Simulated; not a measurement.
# Ce2ThO6 (P-3m1): an atom of O hops into a vacancy

One O atom is taken out of a 2×1×1 supercell of Ce2ThO6 (P-3m1). How high is the barrier for its neighbour O7, 2.74 Å away, to move into the hole?

Program: an electronic-structure code. Level of theory: DFT PBE, scalar-relativistic, plane waves, PAW. These are calculated values, not measurements.

6 further runs of the same task are left out: 6 set aside as unsound or not needed.

## Step 1: The system as given

The cell holds 17 atoms (Ce4O11Th2): a = 7.815 Å, b = 3.907 Å, c = 9.533 Å, α = 90.00°, β = 90.00°, γ = 120.00°.

The empty site lies at (1.95, 1.13, 5.54) Å, and O7 starts at (0.00, 2.26, 3.99) Å.

As a file:

```xyz
17
Lattice="7.8148 0.0000 0.0000 -1.9537 3.3839 0.0000 0.0000 0.0000 9.5334" Properties=species:S:1:pos:R:3 pbc="T T T"
Ce    0.0000    2.2559    6.3206
Ce    1.9537    1.1280    3.2127
O     0.0000    0.0000    2.4353
O     0.0000    2.2559    8.7058
O     1.9537    1.1280    0.8276
O     0.0000    0.0000    7.0981
O     0.0000    2.2559    3.9898
Th    0.0000    0.0000    0.0000
Ce    3.9074    2.2559    6.3206
Ce    5.8611    1.1280    3.2127
O     3.9074    0.0000    2.4353
O     3.9074    2.2559    8.7058
O     5.8611    1.1280    5.5436
O     5.8611    1.1280    0.8276
O     3.9074    0.0000    7.0981
O     3.9074    2.2559    3.9898
Th    3.9074    0.0000    0.0000
```

It repeats 2×1×1 times the cell relaxed before (14.006 Å³/atom at 0.00 GPa).

## Step 2: The perfect supercell

The input, input.yaml:

```yaml
crystal:
  lattice:
    - [7.814767688, 0.0, 0.0]
    - [-1.953691922, 3.3838936712, 0.0]
    - [0.0, 0.0, 9.533352664]
  atoms:
    - { symbol: Ce, position: [0.1666666667, 0.6666666667, 0.6630024567] }
    - { symbol: Ce, position: [0.3333333333, 0.3333333333, 0.3369975433] }
    - { symbol: O, position: [0.0, 0.0, 0.2554499284] }
    - { symbol: O, position: [0.1666666667, 0.6666666667, 0.9131908394] }
    - { symbol: O, position: [0.3333333333, 0.3333333333, 0.5814943706] }
    - { symbol: O, position: [0.3333333333, 0.3333333333, 0.0868091606] }
    - { symbol: O, position: [0.0, 0.0, 0.7445500716] }
    - { symbol: O, position: [0.1666666667, 0.6666666667, 0.4185056294] }
    - { symbol: Th, position: [0.0, 0.0, 0.0] }
    - { symbol: Ce, position: [0.6666666667, 0.6666666667, 0.6630024567] }
    - { symbol: Ce, position: [0.8333333333, 0.3333333333, 0.3369975433] }
    - { symbol: O, position: [0.5, 0.0, 0.2554499284] }
    - { symbol: O, position: [0.6666666667, 0.6666666667, 0.9131908394] }
    - { symbol: O, position: [0.8333333333, 0.3333333333, 0.5814943706] }
    - { symbol: O, position: [0.8333333333, 0.3333333333, 0.0868091606] }
    - { symbol: O, position: [0.5, 0.0, 0.7445500716] }
    - { symbol: O, position: [0.6666666667, 0.6666666667, 0.4185056294] }
    - { symbol: Th, position: [0.5, 0.0, 0.0] }
basis:
  ecutwfc: 420
  ecutrho_ratio: 4
kpoints:
  mp_grid: { grid: [4, 4, 2] }
hamiltonian:
  xc: pbe
scf:
  occupations: { method: gaussian, width: 0.05 }
output:
  forces: true
  stress: true
  eigenvalues: true
```

Launch:

```console
$ dft run input.yaml --threads 8 --pin off --max-ram 12288MiB --backend cpu --events-out ev --progress --plain --runs-dir out
```

Standard output:

```text
Warning: RAYON_NUM_THREADS=8 ignored (pool sized by the plan → 8); use --threads N
band count auto-derived: 108 (N_el = 144.0; filled up to band 72; 90 by the electrons, moments and atoms)
Engine: dft, aarch64-unknown-linux-gnu
Pseudopotentials: kind: paw
Pseudopotential: Ce, paw, valence charge 12, recommended cutoff 420 eV (normal), Ce.paw
Pseudopotential: O, paw, valence charge 6, recommended cutoff 420 eV (normal), O.paw
Pseudopotential: Th, paw, valence charge 12, recommended cutoff 420 eV (normal), Th.paw
Functional definition: PBE
  parameter kappa = 0.804
  parameter beta = 0.06672455060314922
  exchange = pbe_x(kappa = kappa, mu = beta*pi^2/3)
  correlation = pbe_c(beta = beta)
Crystal: 18 atoms, lattice volume = 252.103 Å³
Basis set: ecut = 420 eV, 4953 PW (Γ), exchange–correlation on 108×54×128 points (8 copies of the dense FFT grid, shifted against one another)
Bands: 108, of which v1, the nominal top of the filled ones, is band 72 counted from 1 (71 counted from 0)
Symmetry: 8 space group operations
Space group: P-3m1 (ITA 164), of the structure as read, at distance tolerance 6.3e-5 Å
k-points: 18 of 32
Non-local potential: Ce, projectors of the file, l = 0: 3, l = 1: 2, l = 2: 2, l = 3: 3
Non-local potential: O, projectors of the file, l = 0: 2, l = 1: 2, l = 2: 1
Non-local potential: Th, projectors of the file, l = 0: 3, l = 1: 2, l = 2: 2, l = 3: 3
PAW form: soft (Blöchl's): semilocal exchange-correlation on the pseudo side does not see the compensation charge
PAW one-centre angular grid: Ce, 590 points (default); XC on 64 Gauss nodes
PAW one-centre angular grid: O, 110 points (default); XC on 64 Gauss nodes
PAW one-centre angular grid: Th, 590 points (default); XC on 64 Gauss nodes
Initial density: superposition of atomic densities (neutral atoms: chi_scale 0, normalization atom), corrected by the library's trained network
Initial wavefunctions: pseudopotential atomic-orbital guess
Functional: x = pbe(κ = 0.804, μ = 0.2195149727645171), c = pbe(β = 0.06672455060314922)
SCF iter   1: F=—  HF=-59613.678292 eV  |F-HF|=—  |Δ(HF+E_count)|=         —  Δρ=5.19e-3  dr2=7.52e-2  ethr=1.77e-3  ⟨swp⟩=5.3  Hψ=7871  notcnv=0  defer=4
preconditioner: auto → Resta (q_TF=auto, 2.485 Å⁻¹)  ε∞=7.1  [insulator: Δε(μ)=1.990 eV  Ē_g=10.860 eV  σ=0.050 eV  W_gap=1.00  n_scr=64 (ndim 8)  ℏωp=26.9 eV  f_vac=0.034  D(μ)=0.00/eV (n_scr^D=0)  ε∞_Penn≈7.1]
SCF iter   2: F=—  HF=-59613.694256 eV  |F-HF|=—  |Δ(HF+E_count)|=   1.60e-2  Δρ=7.06e-3  dr2=1.35e-1  ethr=5.22e-5  ⟨swp⟩=2.9  Hψ=3644  notcnv=0  defer=327
SCF iter   3: F=—  HF=-59613.684540 eV  |F-HF|=—  |Δ(HF+E_count)|=   9.72e-3  Δρ=2.22e-3  dr2=1.21e-2  ethr=5.22e-5  ⟨swp⟩=2.9  Hψ=2521  notcnv=0  defer=327
SCF iter   4: F=—  HF=-59613.687633 eV  |F-HF|=—  |Δ(HF+E_count)|=   3.09e-3  Δρ=5.93e-4  dr2=1.19e-3  ethr=8.42e-6  ⟨swp⟩=2.1  Hψ=2528  notcnv=0  defer=327
SCF iter   5: F=—  HF=-59613.687907 eV  |F-HF|=—  |Δ(HF+E_count)|=   2.74e-4  Δρ=2.56e-4  dr2=2.30e-4  ethr=8.27e-7  ⟨swp⟩=2.0  Hψ=2519  notcnv=0  defer=327
SCF iter   6: F=—  HF=-59613.688041 eV  |F-HF|=—  |Δ(HF+E_count)|=   1.34e-4  Δρ=1.59e-4  dr2=8.89e-5  ethr=1.60e-7  ⟨swp⟩=2.0  Hψ=2436  notcnv=0  defer=327
SCF iter   7: F=—  HF=-59613.688168 eV  |F-HF|=—  |Δ(HF+E_count)|=   1.27e-4  Δρ=3.73e-5  dr2=3.56e-6  ethr=6.17e-8  ⟨swp⟩=2.1  Hψ=2775  notcnv=0  defer=353
SCF iter   8: F=—  HF=-59613.688173 eV  |F-HF|=—  |Δ(HF+E_count)|=   5.85e-6  Δρ=2.36e-5  dr2=1.66e-6  ethr=2.47e-9  ⟨swp⟩=2.0  Hψ=2827  notcnv=0  defer=353
SCF iter   9: F=—  HF=-59613.688173 eV  |F-HF|=—  |Δ(HF+E_count)|=   5.89e-9  Δρ=1.00e-5  dr2=2.40e-7  ethr=1.16e-9  ⟨swp⟩=2.0  Hψ=2241  notcnv=0  defer=353
SCF iter  10: F=-59613.688173 eV  HF=-59613.688173 eV  |F-HF|=2.02e-9  |Δ(HF+E_count)|=   2.11e-8  Δρ=2.50e-6  dr2=1.45e-8  ethr=6.94e-11  ⟨swp⟩=12.1  Hψ=8555  notcnv=0
SCF 1 converged in 10 iterations: F = -59613.688173 eV  dr2 = 1.45e-8
SCF converged after 10 iterations
Free energy (F): -59613.688173 eV
Harris-Foulkes:  -59613.688173 eV  (|F-HF|=2.02e-9)
Internal energy: -59613.688173 eV  (E = F + TS)
E sigma→0 (E₀):  -59613.688173 eV
Fermi energy:    11.890134 eV
--- Per-component energies (eV) ---
  E_band       = 142.577583
  E_kinetic    = 4110.072187
  E_local      = -5721.549721  (includes V_loc(G=0)·N_el)
  E_nonlocal   = 637.427093
  E_hartree    = 1995.196683
  E_xc         = -2594.728657
  E_vxc        = -2524.680455  (∫ρ·V_xc dr)
  E_paw        = -47873.185021  (= ΣΔE_a)
  E_vpaw       = -349.114435  (= ΣTr[D̂ρ^β])
  E_aug_tail   = 0.028956  (compensation charges beyond the density's cutoff)
  E_ewald      = -10166.949693
  E_smearing   = -0.000000  (= −TS)
  E_closure    = 0.000000  (closes the sum)
  Σ components = -59613.688173   (vs F -59613.688173, Δ=0.00e0)
--- Forces (eV/Å), atoms counted from 1 ---
  atom   1  Ce     0.00004456     0.00002573     0.00337142
  atom   2  Ce    -0.00004456    -0.00002573    -0.00337142
  atom   3  O      0.00001747     0.00001009    -0.00604270
  atom   4  O      0.00011014     0.00006359    -0.00029158
  atom   5  O      0.00002801     0.00001617     0.00860531
  atom   6  O     -0.00011014    -0.00006359     0.00029158
  atom   7  O     -0.00001747    -0.00001009     0.00604270
  atom   8  O     -0.00002801    -0.00001617    -0.00860531
  atom   9  Th     0.00000000     0.00000000     0.00000000
  atom  10  Ce     0.00004456     0.00002573     0.00337142
  atom  11  Ce    -0.00004456    -0.00002573    -0.00337142
  atom  12  O      0.00001747     0.00001009    -0.00604270
  atom  13  O      0.00011014     0.00006359    -0.00029158
  atom  14  O      0.00002801     0.00001617     0.00860531
  atom  15  O     -0.00011014    -0.00006359     0.00029158
  atom  16  O     -0.00001747    -0.00001009     0.00604270
  atom  17  O     -0.00002801    -0.00001617    -0.00860531
  atom  18  Th    -0.00000000     0.00000000     0.00000000
  max |Σ_I F_I| component: 1.73e-18 eV/Å
--- Stress (GPa, compression-positive) ---
       -0.008799       0.000018      -0.001737
        0.000018      -0.008820      -0.001003
       -0.001737      -0.001003       0.020902
  P = ⅓ Tr σ = 0.0011 GPa (0.011 kbar)
--- Band table (eV; the first three rows and the last of 18) ---
  k-point 0: bands = ["-25.3230", "-25.2374", "-21.5179", "-21.4209", "-21.3789", "-21.3458", "-7.6366", "-7.1917", "-7.1222", "-7.0380", "-6.9211", "-5.9835", "-5.7779", "-5.4437", "-5.1099", "-5.0242", "-4.9759", "-4.4232", "-4.2789", "-4.1468", "-4.0876", "-3.9888", "-3.9887", "-3.8778", "-3.8777", "-3.6134", "-3.4920", "-3.2361", "-3.1347", "-3.1347", "-2.7499", "-1.9091", "-1.7175", "-1.4398", "-1.3734", "-0.4791", "7.0369", "7.1987", "7.1987", "7.2212", "7.8076", "7.8076", "8.0018", "8.0019", "8.1998", "8.3297", "8.4085", "8.4956", "8.8302", "8.9133", "9.0176", "9.1198", "9.6608", "9.7115", "9.7695", "9.7949", "9.8742", "9.8935", "10.0638", "10.0638", "10.1317", "10.1409", "10.1992", "10.2110", "10.2110", "10.2708", "10.3372", "10.3457", "10.3661", "10.3661", "10.5283", "10.6523", "12.8401", "12.8826", "12.9191", "12.9389", "12.9763", "12.9877", "12.9877", "13.0212", "13.0293", "13.0795", "13.0848", "13.0848", "13.0889", "13.0890", "13.0955", "13.2972", "13.3406", "13.3458", "13.3519", "13.4425", "13.4770", "13.4797", "13.4949", "13.4949", "13.5677", "13.5677", "13.6755", "13.8462", "15.9629", "16.3905", "16.4411", "16.6459", "16.8265", "16.9076", "16.9076", "16.9656"]
  k-point 1: bands = ["-25.3230", "-25.2374", "-21.5190", "-21.4197", "-21.3787", "-21.3460", "-7.4528", "-7.3536", "-7.3176", "-7.2368", "-6.1790", "-6.0641", "-5.8791", "-5.7247", "-5.1955", "-5.1819", "-4.6804", "-4.5477", "-4.2631", "-4.1098", "-3.9950", "-3.9949", "-3.8700", "-3.8699", "-3.8300", "-3.4981", "-3.4852", "-3.1365", "-3.1365", "-3.0774", "-3.0600", "-2.5461", "-1.3571", "-1.2754", "-1.1855", "-0.6718", "7.3555", "7.3555", "7.3811", "7.5348", "7.5348", "7.6592", "7.8031", "7.9088", "8.0516", "8.0752", "8.0985", "8.0985", "9.1017", "9.2272", "9.2348", "9.3612", "9.6237", "9.6241", "9.6883", "9.7449", "10.0141", "10.0776", "10.0922", "10.0922", "10.1110", "10.1281", "10.1467", "10.2098", "10.2257", "10.2642", "10.2642", "10.3089", "10.3089", "10.3383", "10.4656", "10.6042", "12.8426", "12.8877", "12.9091", "12.9383", "12.9673", "12.9874", "13.0154", "13.0154", "13.0245", "13.0631", "13.0631", "13.0796", "13.0801", "13.0848", "13.0948", "13.2709", "13.3368", "13.3420", "13.4039", "13.4270", "13.4866", "13.5007", "13.5007", "13.5204", "13.5560", "13.5560", "13.6792", "13.8298", "15.9583", "16.4413", "16.6733", "16.6770", "16.7544", "16.7544", "16.8616", "16.8681"]
  k-point 2: bands = ["-25.2805", "-25.2375", "-21.4531", "-21.3797", "-21.3791", "-21.3458", "-7.2563", "-7.2110", "-7.1100", "-6.8822", "-6.8711", "-6.4906", "-6.2960", "-6.2276", "-6.1459", "-6.1294", "-5.5729", "-4.8775", "-4.2124", "-4.1402", "-3.9821", "-3.9720", "-3.7776", "-3.6626", "-3.3196", "-3.2737", "-2.8163", "-2.6417", "-2.6307", "-2.4152", "-2.2851", "-2.1011", "-1.9490", "-1.4046", "-1.2672", "-1.2280", "7.6541", "7.6956", "7.7808", "7.9759", "7.9895", "8.3149", "8.3643", "8.3789", "8.4126", "8.4252", "8.6822", "8.7110", "8.8736", "8.9885", "8.9943", "8.9989", "9.1963", "9.2116", "9.4489", "9.4919", "9.5549", "9.6324", "9.6726", "9.6889", "9.9818", "10.0346", "10.0770", "10.1804", "10.3557", "10.3817", "10.5328", "10.5882", "10.6186", "10.6865", "10.9358", "10.9394", "12.8853", "12.9192", "12.9303", "12.9589", "12.9686", "13.0187", "13.0251", "13.0332", "13.0462", "13.0829", "13.0899", "13.0921", "13.1051", "13.1188", "13.1527", "13.1576", "13.1905", "13.2471", "13.2525", "13.2738", "13.2948", "13.3334", "13.3519", "13.4336", "13.4650", "13.6105", "13.6831", "13.8147", "15.9979", "16.1750", "16.2028", "16.6652", "16.7529", "16.9260", "16.9290", "16.9574"]
  k-point 17: bands = ["-25.2375", "-25.2375", "-21.3792", "-21.3792", "-21.3457", "-21.3457", "-7.1908", "-7.1908", "-7.0711", "-7.0711", "-6.8228", "-6.8228", "-6.8206", "-6.8206", "-5.9745", "-5.9745", "-5.9092", "-5.9092", "-4.2347", "-4.2347", "-4.0967", "-4.0967", "-3.7710", "-3.7710", "-3.0521", "-3.0521", "-2.6942", "-2.6942", "-2.0146", "-2.0146", "-1.8978", "-1.8978", "-1.5865", "-1.5865", "-1.3219", "-1.3219", "7.9073", "7.9073", "8.2117", "8.2117", "8.3138", "8.3138", "8.5299", "8.5299", "8.6018", "8.6018", "8.7136", "8.7136", "8.7497", "8.7497", "8.8255", "8.8255", "9.6169", "9.6169", "9.7530", "9.7530", "9.9180", "9.9180", "9.9203", "9.9203", "10.1202", "10.1202", "10.2088", "10.2088", "10.2994", "10.2994", "10.3170", "10.3170", "10.7181", "10.7181", "10.7195", "10.7195", "12.8913", "12.8913", "12.9166", "12.9166", "12.9277", "12.9277", "13.0019", "13.0019", "13.0243", "13.0243", "13.0729", "13.0729", "13.1154", "13.1154", "13.1568", "13.1568", "13.1604", "13.1604", "13.2465", "13.2465", "13.2697", "13.2697", "13.3047", "13.3047", "13.6684", "13.6684", "13.8275", "13.8275", "16.1096", "16.1096", "16.2484", "16.2484", "16.7587", "16.7587", "16.7629", "16.7629"]
```

It took 5.2 s on 8 threads of Arm Neoverse V1, shared host; peak memory 1.6 GiB.

In short: volume 14.006 Å³/atom, pressure 0.00 GPa, gap on the mesh 1.90 eV.

## Step 3: Relaxing the first end

input.yaml, as its differences from that of step 2:

```diff
@@ -10,3 +10,2 @@
     - { symbol: O, position: [0.1666666667, 0.6666666667, 0.9131908394] }
-    - { symbol: O, position: [0.3333333333, 0.3333333333, 0.5814943706] }
     - { symbol: O, position: [0.3333333333, 0.3333333333, 0.0868091606] }
@@ -37 +36,4 @@
   eigenvalues: true
+relax:
+  f_tol: 0.03
+  max_steps: 30
```

Launch:

```console
$ dft run input.yaml --threads 8 --pin off --max-ram 12288MiB --backend cpu --events-out ev --progress --plain --runs-dir out
```

Standard output (excerpt; [...] marks lines left out):

```text
Warning: output.stress: scf.convergence.dr2_threshold = 1e-7 eV (the SCF's general default) is looser than the 1.7e-9 eV advised for a printed stress (1e-10 eV for each atom of the cell: 17). What an SCF threshold leaves in a stress goes as its square root, and in the free energy as the [...]
Warning: RAYON_NUM_THREADS=8 ignored (pool sized by the plan → 8); use --threads N
band count auto-derived: 105 (N_el = 138.0; filled up to band 69; 86 by the electrons, moments and atoms)
[...]
[... 2 set-up lines as earlier in the session ...]
[...]
SCF iter   1: F=—  HF=-59044.189845 eV  |F-HF|=—  |Δ(HF+E_count)|=         —  Δρ=1.68e-2  dr2=1.42e0  ethr=1.77e-3  ⟨swp⟩=5.8  Hψ=7825  notcnv=0  defer=16
[...]
relax step   1: F+E_penalty+E_count = -59044.11194436 eV  Δ(F+E_penalty+E_count) = +0.000e0 eV  max|allowed force component| = 1.951e0 eV/Å  Δτ_max = 0.0000 Å  (12 SCF iters, dr2 threshold 2.25e-5 eV, accepted)
[...]
relax step   2: F+E_penalty+E_count = -59044.57041528 eV  Δ(F+E_penalty+E_count) = -4.585e-1 eV  max|allowed force component| = 1.403e0 eV/Å  Δτ_max = 0.1945 Å  (32 SCF iters, dr2 threshold 1.00e-4 eV, accepted)
[...]
SCF iter   9: F=—  HF=-59044.812534 eV  |F-HF|=—  |Δ(HF+E_count)|=   2.98e-4  Δρ=9.44e-4  dr2=3.24e-3  ethr=2.73e-6  ⟨swp⟩=1.4  Hψ=1856  notcnv=0  defer=174
```

(Part 1 of 4 ends here.)
